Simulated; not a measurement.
A first try at a comparison of functionals at one structure of Si2Ru, space group Fm-3m, using the program through its Python package.

Input file `POSCAR_si2ru`:
```text
Si2Ru
1.0
   0.00000000    2.84129400    2.84129400
   2.84129400    0.00000000    2.84129400
   2.84129400    2.84129400    0.00000000
Si Ru
2 1
Direct
   0.25000000    0.25000000    0.25000000
   0.75000000    0.75000000    0.75000000
   0.00000000    0.00000000    0.00000000
```

Script `run_xc.py`:
```python
"""Functional comparison for Si2Ru (totals differ with the potentials too)."""

import dft as az
from ase.io import read
from tabulate import tabulate


def main() -> None:
    atoms = read("POSCAR_si2ru", format="vasp")
    si2ru = az.Crystal.from_ase(atoms)

    base = (
        si2ru.calculation()
        .pseudopotentials("paw")
        .basis(470)
        .kpoints(spacing=0.32)
        .occupations("fermi_dirac", width=0.05)
        .correlation("mp2")
        .stress()
    )

    rows = []
    for value in ["revpbe", "pbe", "lda", "pbesol"]:
        summary = base.functional(value).run().report
        rows.append((value, summary["free_energy_ev"] / len(summary["lattice"]["sites"]), summary["n_iterations"], sum(summary["stress_gpa"][i][i] for i in range(3)) / 3, summary["n_kpoints"]))

    print(tabulate(rows, headers=["functional", "F/atom (eV)", "iterations", "P (GPa)", "k-points"], floatfmt=".4f", tablefmt="simple"))


if __name__ == "__main__":
    main()
```

```console
$ python run_xc.py
Traceback (most recent call last):
  File "run_xc.py", line 31, in <module>
    main()
    ~~~~^^
  File "run_xc.py", line 24, in main
    summary = base.functional(value).run().report
              ~~~~~~~~~~~~~~~~~~~~~~~~~~^^
  ...
dft.RefusalError: invalid value for `correlation`: it needs basis.gaussian or hamiltonian.integrals
```
(Library frames cut from the traceback.)

What is wrong, and how is it mended?

The fault: a wavefunction method is asked of a plane-wave crystal. The change:

```diff
--- before
+++ after
@@ -17,3 +17,2 @@
         .occupations("fermi_dirac", width=0.05)
-        .correlation("mp2")
         .stress()
```

The mended script runs so:

```console
$ python run_xc.py
functional      F/atom (eV)    iterations    P (GPa)    k-points
------------  -------------  ------------  ---------  ----------
revpbe           -2386.8835             6     1.3118          16
pbe              -2383.6851             6    -0.3561          16
lda              -2325.4933             6    -7.6142          16
pbesol           -2353.4686             7    -4.8181          16
```

Reading the output:
- The mesh is modest for a metal, so energies can be off by several to tens of meV an atom and pressures by half a GPa or more; differences at equal mesh fare better.
- Pressure is positive in compression.
- This cell is a computed structure, which may not be the phase found in nature.
- Total energies of different functionals can't be compared; pressures, moments and gaps at this one structure can.
- Cost: of the order of 6 core-seconds.

(Lines on the test bed's own set-up are left out of the output.)
